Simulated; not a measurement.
# MoS2 (R-3m): one cell, many starting occupations (series 2), part 4 of 4

DFT+U has many self-consistent solutions. How far apart do the states of MoS2 (R-3m) lie when only the starting occupations change? Cell and atoms stay fixed.

DFT PBE+U (U = 4 eV, J = 0.9 eV on Mo d), plane waves, PAW.

## Step 6: Random orbitals: drawn by pairs, first filling

The COD entry's cell or inner coordinates are ideal or old and differ from later refinements, so a difference from it is no clean test against experiment.

File input.yaml:

```yaml
crystal:
  lattice:
    - [1.58550029, 0.91538902, 6.11499825]
    - [-1.58550029, 0.91538902, 6.11499825]
    - [0.0, -3.66155608, 12.2299965]
  atoms:
    - { symbol: Mo, position: [0.0, 0.0, 0.0], spin: 2.0 }
    - { symbol: S, position: [0.75, 0.75, 0.375] }
    - { symbol: S, position: [0.25, 0.25, 0.125] }
    - { symbol: Mo, position: [0.0, 0.0, 0.5], spin: -2.0 }
    - { symbol: S, position: [0.75, 0.75, 0.875] }
    - { symbol: S, position: [0.25, 0.25, 0.625] }
basis:
  ecutwfc: 420
  ecutrho_ratio: 4
kpoints:
  mp_grid: { grid: [7, 7, 4] }
hamiltonian:
  xc: pbe
  hubbard:
    sites:
      - { site: 0, l: d, u: 4.0, j: 0.9, starting_ns: [{ spin: up, occupation_matrix: s0up }, { spin: down, occupation_matrix: s0down }] }
      - { site: 3, l: d, u: 4.0, j: 0.9, starting_ns: [{ spin: up, occupation_matrix: s3up }, { spin: down, occupation_matrix: s3down }] }
    occupation_matrices:
      s0up:
        matrix:
          - [0.25587, 0.0, 0.41042, 0.0, 0.0]
          - [0.0, 0.02, 0.0, 0.0, 0.0]
          - [0.41042, 0.0, 0.73413, 0.0, 0.0]
          - [0.0, 0.0, 0.0, 0.25587, -0.41042]
          - [0.0, 0.0, 0.0, -0.41042, 0.73413]
      s0down:
        matrix:
          - [0.02, 0.0, 0.0, 0.0, 0.0]
          - [0.0, 0.02, 0.0, 0.0, 0.0]
          - [0.0, 0.0, 0.02, 0.0, 0.0]
          - [0.0, 0.0, 0.0, 0.02, 0.0]
          - [0.0, 0.0, 0.0, 0.0, 0.02]
      s3up:
        matrix:
          - [0.02, 0.0, 0.0, 0.0, 0.0]
          - [0.0, 0.02, 0.0, 0.0, 0.0]
          - [0.0, 0.0, 0.02, 0.0, 0.0]
          - [0.0, 0.0, 0.0, 0.02, 0.0]
          - [0.0, 0.0, 0.0, 0.0, 0.02]
      s3down:
        matrix:
          - [0.02, 0.0, 0.0, 0.0, 0.0]
          - [0.0, 0.25587, 0.0, 0.41042, 0.0]
          - [0.0, 0.0, 0.02, 0.0, 0.0]
          - [0.0, 0.41042, 0.0, 0.73413, 0.0]
          - [0.0, 0.0, 0.0, 0.0, 0.97]
    ns_hold: { iters: 5 }
scf:
  occupations: { method: gaussian, width: 0.05 }
  lower_state_search: "off"
  max_iter: 150
output:
  forces: true
  stress: true
  eigenvalues: true
  populations: true
  hubbard: { sites: [{ site: 0, l: d }, { site: 3, l: d }] }
magnetization:
  spin_polarized: true
```

The typed matrices put 0.97 on the chosen orbitals and 0.02 on the others, and are held for 5 cycles.

Run with:

```sh
$ dft run input.yaml --threads 4 --pin off --max-ram 6144MiB --backend cpu --events-out ev --progress --plain --runs-dir out
```

Output:

```text
Warning: crystal.symmetry: narrowed to the stabiliser of the occupation matrices — unitary ops 4 → 2, anti-unitary 4 → 0; lowered by the specified shells (site 0, l: d), (site 3, l: d); largest admitted image defect 4.4e-16, smallest excluded 7.1e-1 — at a splitting's scale: the group the occupation matrices' own texture admits
Warning: RAYON_NUM_THREADS=4 ignored (pool sized by the plan → 4); use --threads N
basis.fft_grid_basis auto: the FFT boxes are laid along the combinations [[1, -1, 0], [0, 1, 0], [-1, -1, 1]] of the cell's own vectors, 3.171, 6.383 and 5.492 Å long. The dense box has 24×45×40 points. Along the cell's own vectors, as sized, it would have 45×45×90, 4.22 times as many. Of the 4 symmetry operations that the crystal satisfies within crystal.symmetry.tolerance (time reversal apart; of a slab, those that keep its plane) the dense box along the cell's own vectors carries 4, and the one as laid loses 2 of those. basis.fft_grid_basis: typed keeps the cell's own vectors: state it where this run's energies or levels are differenced outside the engine with another run's, or held beside a run that keeps those vectors.
Mo: projections on atomic orbitals take those of the free atom [Ar 3d10] 4s2 4p6 4d5 5s1, of charge +0.00 (hamiltonian.pseudopotentials.projection_atoms); the dataset's partial waves leave at most 6.0e-6 of an orbital's norm unspanned inside its sphere
S: projections on atomic orbitals take those of the free atom [Ne] 3s2 3p4, of charge +0.00 (hamiltonian.pseudopotentials.projection_atoms); the dataset's partial waves leave at most 1.6e-7 of an orbital's norm unspanned inside its sphere
Engine: dft, x86_64-unknown-linux-gnu
Pseudopotentials: kind: paw
Pseudopotential: Mo, paw, valence charge 14, recommended cutoff 420 eV (normal), Mo.paw
Pseudopotential: S, paw, valence charge 6, recommended cutoff 420 eV (normal), S.paw
Functional definition: PBE
  parameter kappa = 0.804
  parameter beta = 0.06672455060314922
  exchange = pbe_x(kappa = kappa, mu = beta*pi^2/3)
  correlation = pbe_c(beta = beta)
Crystal: 6 atoms, lattice volume = 106.500 Å³
Basis set: ecut = 420 eV, 2055 PW (Γ), FFT grids on a1−a2, a2, −a1−a2+a3, exchange–correlation on 48×90×80 points (8 copies of the dense FFT grid, shifted against one another)
Bands: 34, of which v1, the nominal top of the filled ones, is band 26 counted from 1 (25 counted from 0)
Symmetry: 2 space group operations
k-points: 99 of 196
Non-local potential: Mo, projectors of the file, l = 0: 3, l = 1: 2, l = 2: 2, l = 3: 1
Non-local potential: S, projectors of the file, l = 0: 2, l = 1: 2, l = 2: 2
PAW form: soft (Blöchl's): semilocal exchange-correlation on the pseudo side does not see the compensation charge
PAW one-centre angular grid: Mo, 590 points (default); XC on 64 Gauss nodes
PAW one-centre angular grid: S, 110 points (default); XC on 64 Gauss nodes
Initial density: superposition of atomic densities (chi_scale 0.1, normalization cell)
Starting moments: Σ|m| = 4 μB on 2 of 6 sites
Initial wavefunctions: pseudopotential atomic-orbital guess
Functional: x = pbe(κ = 0.804, μ = 0.2195149727645171), c = pbe(β = 0.06672455060314922)
SCF iter   1: F=—  HF=-13515.673252 eV  |F-HF|=—  |Δ(HF+E_count)|=         —  Δρ=6.57e-2 (↑6.57e-2 ↓6.37e-2)  dr2=2.06e1  dr2_m=1.41e0  M=-0.105 μB ∫|m|=2.654 μB  β_m=0.30  ethr=3.10e-3  ⟨swp⟩=6.9  Hψ=30895  notcnv=0  defer=2
preconditioner: auto → Kerker (q_TF=auto, 2.421 Å⁻¹)  [metal: Δε(μ)=0.009 eV  Ē_g=9.578 eV  σ=0.050 eV  W_gap=0.10  n_scr=28 (ndim 8)  ℏωp=21.6 eV  f_vac=0.002  D(μ)=2.31/eV (n_scr^D=8)]
spin=Collinear: Kerker preconditioning applied to the charge; magnetization (m = ρ↑ − ρ↓) channel mixes plain (no charge-response kernel on spin).
SCF iter   2: F=—  HF=-13512.542316 eV  |F-HF|=—  |Δ(HF+E_count)|=    3.13e0  Δρ=4.00e-2 (↑4.00e-2 ↓3.84e-2)  dr2=5.67e0  dr2_m=6.43e-1  M=-0.059 μB ∫|m|=2.752 μB  β_m=0.30  ethr=3.10e-3  ⟨swp⟩=3.0  Hψ=14836  notcnv=0  defer=362
SCF iter   3: F=—  HF=-13511.618864 eV  |F-HF|=—  |Δ(HF+E_count)|=   9.23e-1  Δρ=1.98e-2 (↑1.98e-2 ↓1.98e-2)  dr2=7.10e-1  dr2_m=2.64e-1  M=-0.013 μB ∫|m|=2.883 μB  β_m=0.30  ethr=3.10e-3  ⟨swp⟩=3.1  Hψ=13372  notcnv=0  defer=365
SCF iter   4: F=—  HF=-13511.887598 eV  |F-HF|=—  |Δ(HF+E_count)|=   2.69e-1  Δρ=2.04e-2 (↑2.04e-2 ↓1.91e-2)  dr2=1.51e0  dr2_m=1.78e-1  M=-0.074 μB ∫|m|=2.781 μB  β_m=0.30  ethr=1.37e-3  ⟨swp⟩=3.0  Hψ=15242  notcnv=0  defer=365
SCF iter   5: F=—  HF=-13511.665326 eV  |F-HF|=—  |Δ(HF+E_count)|=   2.22e-1  Δρ=9.60e-3 (↑9.18e-3 ↓9.60e-3)  dr2=1.03e-1  dr2_m=7.67e-2  M=-0.038 μB ∫|m|=2.855 μB  β_m=1.00  ethr=1.37e-3  ⟨swp⟩=3.0  Hψ=12091  notcnv=0  defer=365
SCF iter   6: F=—  HF=-13511.704400 eV  |F-HF|=—  |Δ(HF+E_count)|=   3.91e-2  Δρ=1.92e-3 (↑1.92e-3 ↓1.82e-3)  dr2=8.98e-3  dr2_m=1.94e-3  M=-0.065 μB ∫|m|=2.849 μB  β_m=0.30  ethr=1.99e-4  ⟨swp⟩=2.3  Hψ=14004  notcnv=0  defer=373
Mixer restart at iter 6: flushing history
SCF iter   7: F=—  HF=-13513.751614 eV  |F-HF|=—  |Δ(HF+E_count)|=         —  Δρ=5.68e-3 (↑5.68e-3 ↓5.53e-3)  dr2=2.95e-1  dr2_m=3.50e-3  M=-0.011 μB ∫|m|=2.828 μB  β_m=0.30  ethr=1.73e-5  ⟨swp⟩=3.4  Hψ=16155  notcnv=0  defer=377
Mixer restart at iter 7: flushing history
spin-set hold released at iteration 7 (site moments contracting): the magnetisation degrees of freedom join the quasi-Newton model from the next iteration; the mixer history was flushed
SCF iter   8: F=—  HF=-13514.926608 eV  |F-HF|=—  |Δ(HF+E_count)|=    1.17e0  Δρ=6.51e-3 (↑6.51e-3 ↓5.86e-3)  dr2=3.35e-1  dr2_m=7.63e-3  M=-0.005 μB ∫|m|=2.785 μB  β_m=0.65  ethr=1.73e-5  ⟨swp⟩=2.8  Hψ=14347  notcnv=0  defer=382
[... 5 lines left out ...]
SCF iter  14: F=—  HF=-13516.493050 eV  |F-HF|=—  |Δ(HF+E_count)|=   2.57e-3  Δρ=2.44e-4 (↑2.44e-4 ↓2.15e-4)  dr2=7.69e-5  dr2_m=4.09e-5  M=0.000 μB ∫|m|=2.663 μB  β_m=0.99  ethr=3.98e-7  ⟨swp⟩=3.1  Hψ=13666  notcnv=0  defer=427
SCF iter  15: F=—  HF=-13516.493657 eV  |F-HF|=—  |Δ(HF+E_count)|=   6.08e-4  Δρ=9.43e-5 (↑9.00e-5 ↓9.43e-5)  dr2=1.41e-5  dr2_m=6.76e-6  M=0.000 μB ∫|m|=2.669 μB  β_m=1.00  ethr=1.48e-7  ⟨swp⟩=2.3  Hψ=12203  notcnv=0  defer=427
SCF iter  16: F=—  HF=-13516.493744 eV  |F-HF|=—  |Δ(HF+E_count)|=   8.63e-5  Δρ=4.47e-5 (↑4.47e-5 ↓3.94e-5)  dr2=3.66e-6  dr2_m=1.23e-6  M=-0.000 μB ∫|m|=2.667 μB  β_m=1.00  ethr=2.71e-8  ⟨swp⟩=2.4  Hψ=11783  notcnv=0  defer=427
SCF iter  17: F=—  HF=-13516.493754 eV  |F-HF|=—  |Δ(HF+E_count)|=   1.01e-5  Δρ=1.82e-5 (↑1.82e-5 ↓1.57e-5)  dr2=1.39e-7  dr2_m=2.32e-7  M=-0.000 μB ∫|m|=2.665 μB  β_m=1.00  ethr=7.04e-9  ⟨swp⟩=2.0  Hψ=11415  notcnv=0  defer=427
SCF iter  18: F=—  HF=-13516.493756 eV  |F-HF|=—  |Δ(HF+E_count)|=   2.60e-6  Δρ=1.13e-5 (↑1.13e-5 ↓8.89e-6)  dr2=1.77e-7  dr2_m=7.34e-8  M=-0.000 μB ∫|m|=2.664 μB  β_m=1.00  ethr=1.92e-10  ⟨swp⟩=12.8  Hψ=35043  notcnv=0
iter 19 did not close the SCF: its close was put off for a magnetic moment that had not settled (scf_convergence_deferred on its scf_iter line)
SCF iter  19: F=-13516.493757 eV  HF=-13516.493757 eV  |F-HF|=6.55e-8  |Δ(HF+E_count)|=   8.53e-7  Δρ=7.42e-6 (↑7.42e-6 ↓5.68e-6)  dr2=7.04e-8  dr2_m=3.02e-8  M=-0.000 μB ∫|m|=2.664 μB  β_m=1.00  ethr=1.92e-10  ⟨swp⟩=3.0  Hψ=26268  notcnv=0
iter 20 did not close the SCF: its close was put off for a magnetic moment that had not settled (scf_convergence_deferred on its scf_iter line)
SCF iter  20: F=-13516.493758 eV  HF=-13516.493758 eV  |F-HF|=2.60e-8  |Δ(HF+E_count)|=   4.72e-7  Δρ=3.20e-6 (↑3.20e-6 ↓3.02e-6)  dr2=4.66e-9  dr2_m=8.28e-9  M=-0.000 μB ∫|m|=2.664 μB  β_m=1.00  ethr=1.35e-10  ⟨swp⟩=3.5  Hψ=26507  notcnv=0
SCF iter  21: F=-13516.493758 eV  HF=-13516.493758 eV  |F-HF|=4.13e-9  |Δ(HF+E_count)|=   8.45e-8  Δρ=1.66e-6 (↑1.46e-6 ↓1.66e-6)  dr2=2.57e-9  dr2_m=1.97e-9  M=-0.000 μB ∫|m|=2.664 μB  ethr=8.96e-12  ⟨swp⟩=1.6  Hψ=23529  notcnv=0
WARN: hamiltonian.hubbard: on 2 of 4 specified blocks the occupation matrix of this SCF's result fails the test of the specified filling. At site 0 ↑ (sites count from 0 in the list of atoms of the cell that this SCF solves) the least filled combination of the orbitals specified full has occupation 0.595, and the fullest combination of the orbitals specified empty has occupation 0.705; the filling counts as kept where the first is at least 0.75 and exceeds the second by more than 0.25. The same holds at site 3 ↓. The state of this SCF's result may not hold the specified filling, though these bounds can also misjudge a state that does. This warning does not say which state is lower in energy, or whether the specified filling is a self-consistent state at all; see hamiltonian.hubbard.sites[].starting_ns, Limitations, and scf.initial_density.shell_occupations in the input reference
SCF 1 converged in 21 iterations: F = -13516.493758 eV  dr2 = 2.57e-9
SCF converged after 21 iterations
Magnetization: -0.0000 μB (26.0000 up, 26.0000 down)
Absolute magnetization: 2.6643 μB (∫|ρ↑−ρ↓|, with the PAW one-centre terms)
Spin contamination: 1.1977 ħ² per cell (⟨S²⟩ above its minimum at these occupations)
Per-site moments (μB) at R_I (Å): [(0.8923133855240332, 0.9838642515954285), (-0.017442135088805585, 0.9838642515954288), (0.017444910779563953, 0.9838642515954285), (-0.8923184434385966, 0.9838642515954285), (0.017444910779564008, 0.9838642515954285), (-0.01744213508880558, 0.9838642515954285)]
Free energy (F): -13516.493758 eV
Harris-Foulkes:  -13516.493758 eV  (|F-HF|=4.13e-9)
Internal energy: -13516.491550 eV  (E = F + TS)
E sigma→0 (E₀):  -13516.492654 eV
Entropy (-TS):   -0.002207 eV (-0.368 meV/atom)
Fermi energy:    10.908427 eV
--- Per-component energies (eV) ---
  E_band       = -309.919640
  E_kinetic    = 1320.492866
  E_local      = -3962.922032  (includes V_loc(G=0)·N_el)
  E_nonlocal   = 401.334229
  E_hartree    = 1527.754134
  E_xc         = -759.116518
  E_vxc        = -812.728331  (∫ρ·V_xc dr)
  E_hubbard    = 6.384801  (on-site DFT+U / exact-exchange correction)
  E_vhub       = -3.116987  (the Hubbard potential's part of the band-sum identity)
  E_paw        = -8804.538994  (= ΣΔE_a)
  E_vpaw       = -308.484631  (= ΣTr[D̂ρ^β])
  E_aug_tail   = 0.000082  (compensation charges beyond the density's cutoff)
  E_ewald      = -3245.880119
  E_smearing   = -0.002207  (= −TS)
  E_closure    = -0.000000  (closes the sum)
  Σ components = -13516.493758   (vs F -13516.493758, Δ=0.00e0)
--- DFT+U+J on-site energies (Liechtenstein; fll double counting; per corrected site; eV) ---
  site 0 (l=d): U=4.0000  J=0.9000  Tr N=5.1247  E_int=41.513978  E_dc=38.321579  E_U=3.192399
  site 3 (l=d): U=4.0000  J=0.9000  Tr N=5.1247  E_int=41.514015  E_dc=38.321614  E_U=3.192401
--- Specified on-site occupations, and those of the state reported ---
  electrons in the specified blocks: 4.2000 specified, 10.2495 found
  site 3 (l=d) ↓: largest change of an orbital's occupation 0.7442; electrons 2.0000 specified, 3.1875 found; spectral distance 0.8666
  site 0 (l=d) ↑: largest change of an orbital's occupation 0.7171; electrons 2.0000 specified, 3.1875 found; spectral distance 0.8666
  site 0 (l=d) ↓: largest change of an orbital's occupation 0.4798; electrons 0.1000 specified, 1.9373 found; spectral distance 0.8570
  site 3 (l=d) ↑: largest change of an orbital's occupation 0.4798; electrons 0.1000 specified, 1.9373 found; spectral distance 0.8570
--- Forces (eV/Å), atoms counted from 1 ---
  atom   1  Mo     0.00000000     0.00000000     0.00000000
  atom   2  S      0.00001438    -0.12212805     1.29357241
  atom   3  S     -0.00000308     0.12208643    -1.29351674
  atom   4  Mo     0.00000000     0.00000000     0.00000000
  atom   5  S      0.00000308    -0.12208643     1.29351674
  atom   6  S     -0.00001438     0.12212805    -1.29357241
  max |Σ_I F_I| component: 0.00e0 eV/Å
--- Stress (GPa, compression-positive) ---
        9.249656       0.000071       0.000075
        0.000077      15.608534      -1.200533
        0.000071      -1.200530      13.529713
  P = ⅓ Tr σ = 12.7960 GPa (127.960 kbar)
--- Band table (eV; the first three rows and the last of 198) ---
  k-point 0 ↑: bands = ["-50.7887", "-50.0448", "-25.1262", "-24.8977", "-24.8686", "-24.2223", "-24.1146", "-23.9879", "-3.9841", "-2.3454", "-2.3145", "-1.3866", "3.8475", "4.2781", "5.8887", "5.9459", "6.6919", "7.0098", "7.1011", "8.3740", "9.1281", "9.3052", "9.4402", "9.6003", "9.7144", "10.1371", "10.9558", "10.9581", "13.0882", "13.6974", "14.6762", "14.7063", "14.7128", "15.4970"]
  k-point 1 ↑: bands = ["-50.7895", "-50.0439", "-25.1082", "-24.8962", "-24.8671", "-24.2306", "-24.1164", "-24.0025", "-3.7297", "-2.4544", "-2.2998", "-1.7744", "4.3276", "4.8203", "5.4345", "6.5161", "6.6321", "6.9066", "7.0976", "8.1991", "8.6122", "8.8067", "9.2076", "9.6495", "9.7090", "10.1125", "10.9836", "11.1811", "13.1823", "13.2945", "14.1483", "14.5211", "14.6228", "15.1211"]
  k-point 2 ↑: bands = ["-50.7904", "-50.0430", "-25.0895", "-24.8946", "-24.8657", "-24.2402", "-24.1182", "-24.0167", "-3.0842", "-3.0479", "-2.1935", "-2.1277", "4.9777", "5.1926", "5.6470", "6.3143", "6.6868", "7.0865", "7.1822", "7.3171", "7.9514", "9.1874", "9.2136", "9.3268", "9.6432", "9.9245", "10.9918", "11.3227", "12.9041", "13.3377", "14.3177", "14.3204", "14.3708", "14.5280"]
  k-point 98 ↓: bands = ["-50.7684", "-50.0271", "-25.1404", "-25.0854", "-24.8536", "-24.3612", "-24.1880", "-23.9784", "-2.3566", "-2.2496", "-1.5342", "-1.4899", "3.7379", "4.3645", "5.3730", "5.5923", "6.4516", "6.5753", "6.9266", "6.9959", "8.3141", "8.3997", "8.4563", "8.8689", "9.4506", "9.6541", "12.1221", "12.6672", "13.2753", "13.4244", "14.7125", "14.9033", "15.2468", "15.6861"]
Occupation matrices written to <dir>
--- Löwdin populations: 6 sites ---
  site symbol       q [e]    m [muB]
     0     Mo     13.6228     1.2597
     1      S      6.0918    -0.0230
     2      S      6.0918     0.0230
     3     Mo     13.6228    -1.2597
     4      S      6.0918     0.0230
     5      S      6.0918    -0.0230
  spilling = 0.007444 (of n_electrons = 52.000000)
--- Occupation matrices: 2 shells (run DFT+U table (all-electron-ortho-atomic); ε = 6.26e-3) ---
  Mo0 d_4D: site group D3d (-3m); on the run's cell C2h (2/m)
  Mo0 d_4D up     Tr n = 3.1875  λ = 0.459 0.483 0.573 0.802 0.870  [x2-y2 0.51 Eg(0.98)/Ag(1.00) | xz 0.71 Eg(1.00)/Bg(1.00) | yz 0.42 Eg(0.65)/Ag(1.00) | z2 0.62 A1g(0.62)/Ag(1.00) | xy 0.71 Eg(1.00)/Bg(1.00)]
  Mo0 d_4D dn     Tr n = 1.9373  λ = 0.249 0.262 0.446 0.480 0.500  [xy 0.84 Eg(1.00)/Bg(1.00) | z2 0.62 A1g(0.62)/Ag(1.00) | x2-y2 0.67 Eg(0.74)/Ag(1.00) | xz 0.84 Eg(1.00)/Bg(1.00) | yz 0.88 Eg(0.89)/Ag(1.00)]
  specified occupation → Mo0 d_4D up: matrix, ‖Δ‖_F = 1.1712, Tr Δ = -1.1875, displaced = 1.2431, d_λ = 0.8666; orbital distance = 1.3540
  specified occupation → Mo0 d_4D dn: matrix, ‖Δ‖_F = 0.8570, Tr Δ = -1.8373, displaced = 0.9186, d_λ = 0.8570; orbital distance = 0.0000
  Mo3 d_4D: site group D3d (-3m); on the run's cell C2h (2/m)
  Mo3 d_4D up     Tr n = 1.9373  λ = 0.249 0.262 0.446 0.480 0.500  [xy 0.84 Eg(1.00)/Bg(1.00) | z2 0.62 A1g(0.62)/Ag(1.00) | x2-y2 0.67 Eg(0.74)/Ag(1.00) | xz 0.84 Eg(1.00)/Bg(1.00) | yz 0.88 Eg(0.89)/Ag(1.00)]
  Mo3 d_4D dn     Tr n = 3.1875  λ = 0.459 0.483 0.573 0.802 0.870  [x2-y2 0.51 Eg(0.98)/Ag(1.00) | xz 0.71 Eg(1.00)/Bg(1.00) | yz 0.42 Eg(0.65)/Ag(1.00) | z2 0.62 A1g(0.62)/Ag(1.00) | xy 0.71 Eg(1.00)/Bg(1.00)]
  specified occupation → Mo3 d_4D up: matrix, ‖Δ‖_F = 0.8570, Tr Δ = -1.8373, displaced = 0.9186, d_λ = 0.8570; orbital distance = 0.0000
  specified occupation → Mo3 d_4D dn: matrix, ‖Δ‖_F = 1.1785, Tr Δ = -1.1875, displaced = 1.2412, d_λ = 0.8666; orbital distance = 1.4320
  Tr n, λ and their labels are of the run-group-symmetrised matrices; stabiliser: 8 of 16 elements of G0×{1,Θ} (closed), max defect 1.8e-4 at τ = 1.3e-3
```

It took 16 s on 4 threads of Intel Xeon 6975P-C (Granite Rapids), shared host; peak memory 1 GiB.

It ends with no gap, pressure 12.8 GPa, moments in spheres Mo 0.89, -0.89 μB, largest force component 1.29 eV/Å, 2 symmetry operations imposed. The program reports that the typed filling wasn't kept.

How the shells are filled (orbitals counted by the eigenvalues of the occupation matrices):

```csv
shell,channel,electrons,over 0.8,0.2 to 0.8,under 0.2
Mo 4d (atom 1),up,3.19,2,3,0
Mo 4d (atom 1),down,1.94,0,5,0
Mo 4d (atom 4),up,1.94,0,5,0
Mo 4d (atom 4),down,3.19,2,3,0
```

## Step 7: Results

The summary covers parts 1 to 4.

Energies count from the lowest free state and have the smearing extrapolated to zero.

| start | energy (meV/atom) | gap (eV) | pressure (GPa) | largest moment (μB) | SCF cycles | time |
| --- | --- | --- | --- | --- | --- | --- |
| random orbitals: single harmonics, first filling | 0.0 | metal | 12.8 | 0.89 | 30 | 8.6 s |
| random orbitals: single harmonics, first filling (earlier series) | 0.0 | metal | 12.8 | 0.89 | 29 | 7.8 s |
| random orbitals: fully mixed, first filling | 0.0 | metal | 12.8 | 0.89 | 19 | 7.8 s |
| random orbitals: fully mixed, one electron more | 0.0 | metal | 12.8 | 0.89 | 31 | 14 s |
| random orbitals: drawn by pairs, first filling | 0.0 | metal | 12.8 | 0.89 | 21 | 16 s |
| random orbitals: single harmonics, second filling | 51.5 | metal | 12.3 | 0.14 | 91 | 61 s |

The 6 free runs end at 2 energies more than 1 meV/atom apart (states closer than that can still differ), spread over 51 meV/atom; the lowest came from «random orbitals: single harmonics, first filling» and 4 more starts. Forces are 1.3 eV/Å or more in the runs compared: the fixed geometry is far from relaxed. The lowest state found need not be the ground state, and the geometry wasn't relaxed for any of them.
